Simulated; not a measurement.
# TiO2: interstitial Cu, part 2 of 4

What does interstitial Cu do to the electrons of TiO2 (P4_2/mnm host)? The defect is relaxed in a supercell and its densities are compared with the perfect crystal's.

DFT PBE, scalar-relativistic, plane waves, PAW.

**4. The neutral defect**

Input file input.yaml:

```yaml
crystal:
  lattice:
    - [-4.5922, -4.5922, 2.9574]
    - [-4.5922, 4.5922, 2.9574]
    - [-9.1844, 0.0, -5.9148]
  atoms:
    - { symbol: Ti, position: [0.0055516088, 0.0128626027, 0.0057269629] }
    - { symbol: Ti, position: [0.2453647648, 0.2368410507, 0.7418287919] }
    - { symbol: Ti, position: [0.5082090724, 0.5120202914, 0.0118232199] }
    - { symbol: Ti, position: [0.4944196219, 0.4981360895, 0.4956618066] }
    - { symbol: Ti, position: [0.7503265419, 0.7501434466, 0.2465779713] }
    - { symbol: Ti, position: [0.7462696881, 0.7448031997, 0.7468289565] }
    - { symbol: Ti, position: [-0.0001128472, 0.0005938814, 0.4960052408] }
    - { symbol: Ti, position: [0.2529403008, 0.2469511624, 0.2500337821] }
    - { symbol: Ti, position: [0.0035756141, 0.5057611687, 0.005157568] }
    - { symbol: Ti, position: [0.2275603847, 0.763504024, 0.7457054613] }
    - { symbol: Ti, position: [0.5053006, -0.0106030802, 0.4989838458] }
    - { symbol: Ti, position: [0.5025020209, 0.0028690798, 0.0038144394] }
    - { symbol: Ti, position: [0.7686369244, 0.2293886153, 0.7495795559] }
    - { symbol: Ti, position: [0.7493842759, 0.249283339, 0.2532454324] }
    - { symbol: Ti, position: [-0.0152416351, 0.5011379897, 0.4966433022] }
    - { symbol: Ti, position: [0.2491028544, 0.74852922, 0.2537911863] }
    - { symbol: O, position: [0.7707113674, 0.0763112688, 0.9263116007] }
    - { symbol: O, position: [0.0250250812, 0.321254632, 0.6681026966] }
    - { symbol: O, position: [0.2671075089, 0.5899909389, 0.9308219075], spin: 0.2 }
    - { symbol: O, position: [0.2700853079, 0.5746946685, 0.4234588048] }
    - { symbol: O, position: [0.5212915316, 0.8243670813, 0.1753093825] }
    - { symbol: O, position: [0.5181184606, 0.825455279, 0.6757073449] }
    - { symbol: O, position: [0.7723304966, 0.0744687911, 0.4254124628] }
    - { symbol: O, position: [0.0240131891, 0.3239466411, 0.1746186979] }
    - { symbol: O, position: [0.1612469037, 0.9792345986, 0.8263394513] }
    - { symbol: O, position: [0.4263323976, 0.2274260359, 0.5743741527] }
    - { symbol: O, position: [0.690412961, 0.4724699941, 0.8293636481], spin: 0.2 }
    - { symbol: O, position: [0.6756324773, 0.4777409459, 0.3258482867] }
    - { symbol: O, position: [0.9212465299, 0.7301910396, 0.076540402] }
    - { symbol: O, position: [0.9239274657, 0.725637841, 0.5751372883] }
    - { symbol: O, position: [0.1755038065, 0.9765468044, 0.3259562413] }
    - { symbol: O, position: [0.425161065, 0.2302757386, 0.0757118172] }
    - { symbol: O, position: [0.9755559751, 0.6716016618, 0.82819107] }
    - { symbol: O, position: [0.2274602483, 0.9305967013, 0.5732971572] }
    - { symbol: O, position: [0.4795458538, 0.1727896757, 0.3266430415] }
    - { symbol: O, position: [0.4795392876, 0.1544804223, 0.8235723337], spin: 0.2 }
    - { symbol: O, position: [0.7245907823, 0.4202768615, 0.5787019517] }
    - { symbol: O, position: [0.7293762363, 0.4240736283, 0.0802682] }
    - { symbol: O, position: [0.9774652559, 0.6753261632, 0.3242270907] }
    - { symbol: O, position: [0.2282012097, 0.923288416, 0.0765521909] }
    - { symbol: O, position: [0.0783942515, 0.2738792037, 0.9220943133] }
    - { symbol: O, position: [0.312290455, 0.5293122991, 0.6674937567], spin: 0.2 }
    - { symbol: O, position: [0.5810955347, 0.7716342496, 0.9247242638] }
    - { symbol: O, position: [0.5766526333, 0.7703629499, 0.4244222141] }
    - { symbol: O, position: [0.8243790868, 0.0225722476, 0.1756778957] }
    - { symbol: O, position: [0.8322496442, 0.0155126891, 0.6740473386] }
    - { symbol: O, position: [0.0736068565, 0.2714148036, 0.4225289895] }
    - { symbol: O, position: [0.326777524, 0.5204784427, 0.1785978187] }
    - { symbol: Cu, position: [0.4372128426, 0.434832072, 0.8133651624], spin: 0.2 }
magnetization:
  spin_polarized: true
basis:
  ecutwfc: 420
  fft_grid_basis: typed
kpoints:
  mp_grid: { grid: [2, 2, 1] }
hamiltonian:
  xc: pbe
  pseudopotentials: { kind: paw }
scf:
  occupations: { method: gaussian, width: 0.05 }
output:
  forces: true
  stress: false
  eigenvalues: true
  bader: true
  write_density: true
  volumetric_format: npy
  populations: true
```

Command:

```console
> dft run input.yaml --threads 4 --pin off --max-ram 10240MiB --backend cpu --events-out ev --progress --plain --runs-dir out
```

Log:

```text
Warning: RAYON_NUM_THREADS=4 ignored (pool sized by the plan → 4); use --threads N
Engine: dft, aarch64-unknown-linux-gnu
Pseudopotentials: kind: paw
Pseudopotential: Ti, paw, valence charge 12, recommended cutoff 420 eV (normal), Ti.paw
Pseudopotential: O, paw, valence charge 6, recommended cutoff 420 eV (normal), O.paw
Pseudopotential: Cu, paw, valence charge 19, recommended cutoff 420 eV (normal), Cu.paw
Functional definition: PBE
  parameter kappa = 0.804
  parameter beta = 0.06672455060314922
  exchange = pbe_x(kappa = kappa, mu = beta*pi^2/3)
  correlation = pbe_c(beta = beta)
Crystal: 49 atoms, lattice volume = 498.932 Å³
Basis set: ecut = 420 eV, 9765 PW (Γ), exchange–correlation on 96×96×150 points (8 copies of the dense FFT grid, shifted against one another)
Bands: 251, of which v1, the nominal top of the filled ones, is band 202 counted from 1 (201 counted from 0)
Symmetry: 1 space group operations
Space group: P1 (ITA 1), of the structure as read, at distance tolerance 7.9e-5 Å
Magnetic group: BNS 1.1 (UNI 1), of the structure as read, at distance tolerance 7.9e-5 Å
k-points: 4
Non-local potential: Ti, projectors of the file, l = 0: 3, l = 1: 2, l = 2: 3, l = 3: 1
Non-local potential: O, projectors of the file, l = 0: 2, l = 1: 2, l = 2: 1
Non-local potential: Cu, projectors of the file, l = 0: 3, l = 1: 2, l = 2: 3, l = 3: 1
PAW form: soft (Blöchl's): semilocal exchange-correlation on the pseudo side does not see the compensation charge
PAW one-centre angular grid: Ti, 590 points (default); XC on 64 Gauss nodes
PAW one-centre angular grid: O, 110 points (default); XC on 64 Gauss nodes
PAW one-centre angular grid: Cu, 590 points (default); XC on 64 Gauss nodes
Initial density: superposition of atomic densities (chi_scale 0.1, normalization cell, long waves kept (reshape's long-wave potential 0.39 eV rms))
Starting moments: Σ|m| = 1 μB on 5 of 49 sites
Initial wavefunctions: pseudopotential atomic-orbital guess
Functional: x = pbe(κ = 0.804, μ = 0.2195149727645171), c = pbe(β = 0.06672455060314922)
SCF iter   1: F=—  HF=-64835.427035 eV  |F-HF|=—  |Δ(HF+E_count)|=         —  Δρ=3.63e-2 (↑3.63e-2 ↓3.57e-2)  dr2=2.91e1  dr2_m=1.14e-1  M=0.055 μB ∫|m|=0.152 μB  β_m=0.30  ethr=3.10e-3  ⟨swp⟩=5.2  Hψ=6498  notcnv=0  defer=14
Mixer restart at iter 1: flushing history
preconditioner: auto → Kerker (q_TF=auto, 2.633 Å⁻¹)  [metal: Δε(μ)=0.033 eV  Ē_g=9.642 eV  σ=0.050 eV  W_gap=0.35  n_scr=144 (ndim 8)  ℏωp=27.2 eV  f_vac=0.000  D(μ)=13.89/eV (n_scr^D=92)]
spin=Collinear: Kerker preconditioning applied to the charge; magnetization (m = ρ↑ − ρ↓) channel mixes plain (no charge-response kernel on spin).
SCF iter   2: F=—  HF=-64834.744909 eV  |F-HF|=—  |Δ(HF+E_count)|=   6.82e-1  Δρ=2.21e-2 (↑2.12e-2 ↓2.21e-2)  dr2=1.12e1  dr2_m=6.22e-2  M=0.045 μB ∫|m|=0.121 μB  β_m=0.42  ethr=3.10e-3  ⟨swp⟩=2.0  Hψ=4004  notcnv=0  defer=308
SCF iter   3: F=—  HF=-64839.016482 eV  |F-HF|=—  |Δ(HF+E_count)|=    4.27e0  Δρ=1.50e-2 (↑1.39e-2 ↓1.50e-2)  dr2=6.85e0  dr2_m=1.50e-2  M=0.030 μB ∫|m|=0.076 μB  β_m=0.50  ethr=2.77e-3  ⟨swp⟩=2.0  Hψ=2174  notcnv=0  defer=308
SCF iter   4: F=—  HF=-64840.820414 eV  |F-HF|=—  |Δ(HF+E_count)|=    1.80e0  Δρ=9.90e-3 (↑9.85e-3 ↓9.90e-3)  dr2=3.00e0  dr2_m=6.16e-4  M=0.013 μB ∫|m|=0.036 μB  β_m=0.52  ethr=1.70e-3  ⟨swp⟩=2.0  Hψ=3145  notcnv=0  defer=308
SCF iter   5: F=—  HF=-64840.348390 eV  |F-HF|=—  |Δ(HF+E_count)|=   4.72e-1  Δρ=4.77e-3 (↑4.77e-3 ↓4.72e-3)  dr2=1.12e0  dr2_m=4.63e-4  M=0.012 μB ∫|m|=0.030 μB  β_m=0.59  ethr=7.44e-4  ⟨swp⟩=2.0  Hψ=3277  notcnv=0  defer=326
SCF iter   6: F=—  HF=-64840.477855 eV  |F-HF|=—  |Δ(HF+E_count)|=   1.29e-1  Δρ=3.20e-3 (↑3.19e-3 ↓3.20e-3)  dr2=5.34e-1  dr2_m=1.78e-4  M=0.013 μB ∫|m|=0.023 μB  β_m=0.62  ethr=2.79e-4  ⟨swp⟩=2.0  Hψ=2888  notcnv=0  defer=326
SCF iter   7: F=—  HF=-64840.521569 eV  |F-HF|=—  |Δ(HF+E_count)|=   4.37e-2  Δρ=2.18e-3 (↑2.18e-3 ↓2.17e-3)  dr2=2.14e-1  dr2_m=2.58e-5  M=0.014 μB ∫|m|=0.021 μB  β_m=0.59  ethr=1.33e-4  ⟨swp⟩=2.0  Hψ=2626  notcnv=0  defer=326
SCF iter   8: F=—  HF=-64840.513974 eV  |F-HF|=—  |Δ(HF+E_count)|=   7.60e-3  Δρ=1.76e-3 (↑1.76e-3 ↓1.76e-3)  dr2=1.25e-1  dr2_m=1.12e-5  M=0.014 μB ∫|m|=0.021 μB  β_m=0.61  ethr=5.31e-5  ⟨swp⟩=2.0  Hψ=2360  notcnv=0  defer=326
SCF iter   9: F=—  HF=-64840.510599 eV  |F-HF|=—  |Δ(HF+E_count)|=   3.37e-3  Δρ=1.08e-3 (↑1.08e-3 ↓1.07e-3)  dr2=5.75e-2  dr2_m=3.08e-6  M=0.014 μB ∫|m|=0.020 μB  β_m=0.57  ethr=3.09e-5  ⟨swp⟩=2.0  Hψ=2436  notcnv=0  defer=326
[... 37 lines left out ...]
iteration 45: the SCF's residuals had fallen too slowly under its mixing. It goes on by minimising its free energy, and can end on another state than longer mixing would; under `scf.algorithm: density_mixing` no SCF does so, but by `scf.convergence.dm_fallback`
[... 3 lines left out ...]
SCF 1 converged in 48 iterations: F = -64840.506397 eV  dr2 = 2.16e-9
Starting moments: Σ|m| = 33 μB on 21 of 49 sites
[... 2 lines left out ...]
spin=Collinear: Kerker preconditioning applied to the charge; magnetization (m = ρ↑ − ρ↓) channel mixes plain (no charge-response kernel on spin).
[... 9 lines left out ...]
spin-set hold released at iteration 9 (site moments contracting): the magnetisation degrees of freedom join the quasi-Newton model from the next iteration; the mixer history was flushed
[... 25 lines left out ...]
SCF 2 converged in 32 iterations: F = -64840.506397 eV  dr2 = 7.28e-9
at 9 of the mixer's solves, the last at iteration 40, it left a direction of its history that read negative out of its fit and stepped the other way along it
SCF converged after 48 iterations
Stability not told: the SCF's own minimisation came to no verdict on its close, and a probe of this close gave no reading; the lowest value that the minimisation read is 9.7e-2 (residual 1.9e-2): no lower mode is shown, and none is ruled out
Magnetization: 0.4053 μB (201.7026 up, 201.2974 down)
Absolute magnetization: 0.5319 μB (∫|ρ↑−ρ↓|, with the PAW one-centre terms)
Spin contamination: 0.0031 ħ² per cell (⟨S²⟩ above its minimum at these occupations)
Per-site moments (μB) at R_I (Å): [(0.012471565205800285, 0.7748414963509905), (0.012063639475841537, 0.7766900191462888), (0.022142786484148597, 0.7727399436248689), (0.015087720910722096, 0.7944960695143595), (0.01612444985066332, 0.7860653338641526), (0.02586812686747193, 0.7910284266918715), (0.029428903876040184, 0.7939443555105512), (0.02969130071177306, 0.8000943605941231), (0.015409010947677338, 0.7901627211291243), (0.015138627538325775, 0.7695800823643952), (0.019013237939076964, 0.7865680918905642), (0.01948578582494254, 0.7926045311873541), (0.016864660596155333, 0.7759591607610159), (0.018943365655139675, 0.799315333367454), (0.019638999199386508, 0.7793754365322871), (0.02251629227517754, 0.7883500457994401), (-0.0015309497740184667, 0.7824307762840192), (-0.0014755554937543737, 0.7805499197981244), (-0.0016792982489118825, 0.7901627211291243), (-0.0019606370726150497, 0.7883500457994401), (-0.0016756993851576852, 0.7976796151181973), (-0.0020128764791618597, 0.798678999697544), (-0.0019854152783365746, 0.7989123340475398), (-0.0017837884099716837, 0.7952332607320588), (-0.0010583407927797549, 0.7766900191462888), (-0.001207835719162009, 0.7794550553172052), (-0.002144893759362738, 0.7910284266918715), (-0.0013814384477120985, 0.7957987134788146), (-0.0015181888903940653, 0.7860653338641526), (-0.002375569193019164, 0.7978259143644311), (-0.002515242834175995, 0.7939443555105512), (-0.0023981955676532153, 0.8000943605941231), (-0.0016105222872152692, 0.7695800823643952), (-0.001667901732496219, 0.7769238822373491), (-0.0020489554215792983, 0.799315333367454), (-0.00148835059257364, 0.8018359469540133), (-0.0016920712610996294, 0.7793754365322871), (-0.0016969617873935782, 0.7776176258371678), (-0.0019074919109392297, 0.7883577630049725), (-0.0017007401075521706, 0.7878678082848577), (-0.0012661412721616048, 0.7748414963509905), (-0.0013444749957893384, 0.8042527993279934), (-0.002014824612004519, 0.7727399436248689), (-0.0015053410889005162, 0.7865680918905642), (-0.0013821174454880002, 0.7884865980177622), (-0.002056216254125039, 0.7759591607610159), (-0.0025432053214690317, 0.799372482484137), (-0.0021498923917657124, 0.7770049291202782), (-0.0013185747954992883, 0.8002681405967342)]
Free energy (F): -64840.506397 eV
Harris-Foulkes:  -64840.506397 eV  (|F-HF|=1.86e-9)
Internal energy: -64840.477609 eV  (E = F + TS)
E sigma→0 (E₀):  -64840.492003 eV
Entropy (-TS):   -0.028788 eV (-0.588 meV/atom)
Fermi energy:    11.707384 eV
--- Per-component energies (eV) ---
  E_band       = -3374.514236
  E_kinetic    = 10302.291188
  E_local      = -30208.651447  (includes V_loc(G=0)·N_el)
  E_nonlocal   = 1979.046577
  E_hartree    = 11972.101751
  E_xc         = -4037.139843
  E_vxc        = -5116.016006  (∫ρ·V_xc dr)
  E_paw        = -23450.482924  (= ΣΔE_a)
  E_vpaw       = -4275.469255  (= ΣTr[D̂ρ^β])
  E_aug_tail   = 0.081131  (compensation charges beyond the density's cutoff)
  E_ewald      = -31397.724044
  E_smearing   = -0.028788  (= −TS)
  E_closure    = -0.000000  (closes the sum)
  Σ components = -64840.506397   (vs F -64840.506397, Δ=0.00e0)
--- Forces (eV/Å), atoms counted from 1 ---
  atom   1  Ti    -0.00455477    -0.00898520    -0.01213095
  atom   2  Ti    -0.00448877    -0.00063963    -0.00680942
  atom   3  Ti    -0.00918670    -0.00161629    -0.00493120
  atom   4  Ti     0.01347525     0.00941199     0.02856229
  atom   5  Ti     0.00297904    -0.00166984     0.01198817
  atom   6  Ti    -0.00977443    -0.00386925    -0.00432687
  atom   7  Ti    -0.00163944    -0.00481501     0.02286432
  atom   8  Ti    -0.00022613    -0.00138735     0.00687778
  atom   9  Ti    -0.00980438    -0.00027629    -0.01146059
  atom  10  Ti     0.00337970     0.00412931    -0.00972620
  atom  11  Ti     0.01715509    -0.00317933     0.01606285
  atom  12  Ti    -0.01207001     0.00179909    -0.02649987
  atom  13  Ti    -0.00672396    -0.01549005    -0.02050146
  atom  14  Ti     0.00294479     0.00214820    -0.00609144
  atom  15  Ti     0.00490923    -0.00729817     0.01222436
  atom  16  Ti     0.00324031    -0.00211643    -0.00319110
  atom  17  O      0.00940986    -0.00448048     0.01348300
  atom  18  O      0.00863027     0.00963583     0.00076721
  atom  19  O      0.00160632     0.01016314     0.00420443
  atom  20  O      0.00083991    -0.00137920    -0.00087852
  atom  21  O      0.00201057     0.01413298     0.00078168
  atom  22  O     -0.00180767     0.00772412    -0.00022859
  atom  23  O     -0.00316653    -0.00375267    -0.00123422
  atom  24  O      0.00450638     0.00496484     0.00737531
  atom  25  O     -0.00846052    -0.00220276    -0.00158510
  atom  26  O     -0.00348076     0.00389714    -0.00405973
  atom  27  O      0.00679565    -0.00071302     0.00089817
  atom  28  O      0.00097996    -0.00248541    -0.01097436
  atom  29  O     -0.00973774     0.00477749    -0.00049415
  atom  30  O      0.00820712    -0.00209434    -0.00303315
  atom  31  O     -0.00221232    -0.00685903    -0.00048919
  atom  32  O     -0.00248196    -0.00654919    -0.00236874
  atom  33  O     -0.00406182    -0.00871710     0.00034616
  atom  34  O     -0.00087260    -0.00272601     0.00068188
  atom  35  O     -0.00286029    -0.00562262     0.00345262
  atom  36  O      0.00211283     0.00421652     0.01224981
  atom  37  O      0.00178375    -0.00079365    -0.00528636
  atom  38  O      0.00478231    -0.00054547     0.00612445
  atom  39  O     -0.00398932    -0.00029223    -0.00627437
  atom  40  O      0.01385252     0.00675424     0.00158852
  atom  41  O     -0.00563635     0.00373770     0.00611787
  atom  42  O     -0.00507702     0.00106103    -0.00453476
  atom  43  O      0.01221742     0.00184611    -0.00289731
  atom  44  O     -0.00509107     0.01015587    -0.01603628
  atom  45  O     -0.00373761    -0.00178468     0.00026398
  atom  46  O     -0.00958344     0.01602303    -0.00304840
  atom  47  O     -0.00209568     0.01024022    -0.00485739
  atom  48  O     -0.00222248    -0.00509997     0.00381985
  atom  49  Cu     0.00923163    -0.01937928     0.01321794
  max |Σ_I F_I| component: 6.13e-6 eV/Å
--- Band table (eV; the first three rows and the last of 8) ---
[... 4 lines left out ...]
--- Löwdin populations: 49 sites ---
  site symbol       q [e]    m [muB]
     0     Ti     10.6545     0.0195
     1     Ti     10.7110     0.0190
     2     Ti     10.7058     0.0352
     3     Ti     10.6538     0.0229
     4     Ti     10.6521     0.0249
     5     Ti     10.6564     0.0397
     6     Ti     10.6530     0.0449
     7     Ti     10.6517     0.0452
     8     Ti     10.6537     0.0236
     9     Ti     10.7095     0.0242
    10     Ti     10.6538     0.0293
    11     Ti     10.6557     0.0297
    12     Ti     10.7055     0.0264
    13     Ti     10.6503     0.0288
    14     Ti     10.6512     0.0304
    15     Ti     10.6537     0.0345
    16      O      6.6344    -0.0020
    17      O      6.6163    -0.0019
    18      O      6.7264    -0.0021
    19      O      6.6384    -0.0025
    20      O      6.6451    -0.0022
    21      O      6.6744    -0.0026
    22      O      6.6365    -0.0027
    23      O      6.6526    -0.0023
    24      O      6.6213    -0.0014
    25      O      6.6327    -0.0016
    26      O      6.7260    -0.0028
    27      O      6.6431    -0.0018
    28      O      6.6370    -0.0020
    29      O      6.6547    -0.0031
    30      O      6.6351    -0.0034
    31      O      6.6742    -0.0032
    32      O      6.6276    -0.0021
    33      O      6.6299    -0.0022
    34      O      6.6484    -0.0027
    35      O      6.7301    -0.0019
    36      O      6.6704    -0.0022
    37      O      6.6294    -0.0023
    38      O      6.6376    -0.0025
    39      O      6.6510    -0.0022
    40      O      6.6691    -0.0016
    41      O      6.7290    -0.0017
    42      O      6.6344    -0.0027
    43      O      6.6494    -0.0020
    44      O      6.6388    -0.0018
    45      O      6.6332    -0.0028
    46      O      6.6445    -0.0034
    47      O      6.6270    -0.0029
    48     Cu     18.0620    -0.0011
  spilling = 0.003395 (of n_electrons = 403.000000)
--- Bader charges: 49 sites ---
  site symbol  charge [e]  shift [e]    m [muB]
     0     Ti      2.2586     0.0042     0.0166
     1     Ti      2.2126     0.0041     0.0161
     2     Ti      2.2169     0.0043     0.0297
     3     Ti      2.2634     0.0040     0.0195
     4     Ti      2.2674     0.0040     0.0211
     5     Ti      2.2606     0.0039     0.0337
     6     Ti      2.2658     0.0041     0.0381
     7     Ti      2.2634     0.0039     0.0382
     8     Ti      2.2617     0.0040     0.0200
     9     Ti      2.2144     0.0042     0.0204
    10     Ti      2.2635     0.0040     0.0248
    11     Ti      2.2625     0.0040     0.0252
    12     Ti      2.2161     0.0042     0.0224
    13     Ti      2.2684     0.0041     0.0243
    14     Ti      2.2619     0.0041     0.0259
    15     Ti      2.2676     0.0041     0.0293
    16      O     -1.1356     0.0023    -0.0001
    17      O     -1.1352     0.0026     0.0000
    18      O     -1.1700     0.0028    -0.0002
    19      O     -1.1376     0.0021    -0.0003
    20      O     -1.1540     0.0021     0.0001
    21      O     -1.1680     0.0018    -0.0001
    22      O     -1.1467     0.0023     0.0002
    23      O     -1.1533     0.0020     0.0001
    24      O     -1.1400     0.0026     0.0003
    25      O     -1.1365     0.0023     0.0001
    26      O     -1.1683     0.0029    -0.0001
    27      O     -1.1508     0.0022     0.0001
    28      O     -1.1368     0.0022    -0.0002
    29      O     -1.1549     0.0020     0.0000
    30      O     -1.1459     0.0023     0.0002
    31      O     -1.1673     0.0018    -0.0001
    32      O     -1.1287     0.0024     0.0000
    33      O     -1.1438     0.0024     0.0004
    34      O     -1.1469     0.0020    -0.0001
    35      O     -1.1723     0.0027    -0.0001
    36      O     -1.1615     0.0018    -0.0002
    37      O     -1.1444     0.0025     0.0001
    38      O     -1.1452     0.0022    -0.0001
    39      O     -1.1529     0.0020    -0.0001
    40      O     -1.1588     0.0018     0.0000
    41      O     -1.1722     0.0027    -0.0001
    42      O     -1.1351     0.0022     0.0001
    43      O     -1.1532     0.0021     0.0000
    44      O     -1.1463     0.0022     0.0001
    45      O     -1.1486     0.0025     0.0003
    46      O     -1.1426     0.0020     0.0000
    47      O     -1.1418     0.0025     0.0004
    48     Cu      0.7707     0.0068    -0.0006
  estimated error of the sums over rays = 6.2e-4 e
```

Wall time 21 min (4 threads of Arm Neoverse N1, shared host); peak memory 4.2 GiB.

Density of the defect cell less that of the perfect one in a lattice plane of the grid's cell (edges 7.14 and 7.14 Å, at 0.824 of the third edge), which holds O and Cu.

Ten even steps from '0' (-1.70 e/Å³) to '9' (41.65 e/Å³):
```
000000000000000000000000
000000000000000000000000
000000000000000000000000
000000000000000000000000
000000000000000000000000
000000000000000000000000
000000000000000000000000
000000000000000000000000
000000000000000000000000
000000000121000000000000
000000000398100000000000
000000000277200000000000
000000000011000000000000
000000000000000000000000
000000000000000000000000
000000000000000000000000
000000000000000000000000
000000000000000000000000
000000000000000000000000
000000000000000000000000
```
Columns run along the first of these edges and rows up along the second, over one cell in 24 and 20 even steps from the bottom left corner. Atoms in the plane (fractional): O at (0.16, 0.98), O at (0.69, 0.47), O at (0.98, 0.67), O at (0.48, 0.15), Cu at (0.44, 0.43).

(Part 2 of 4 ends here.)
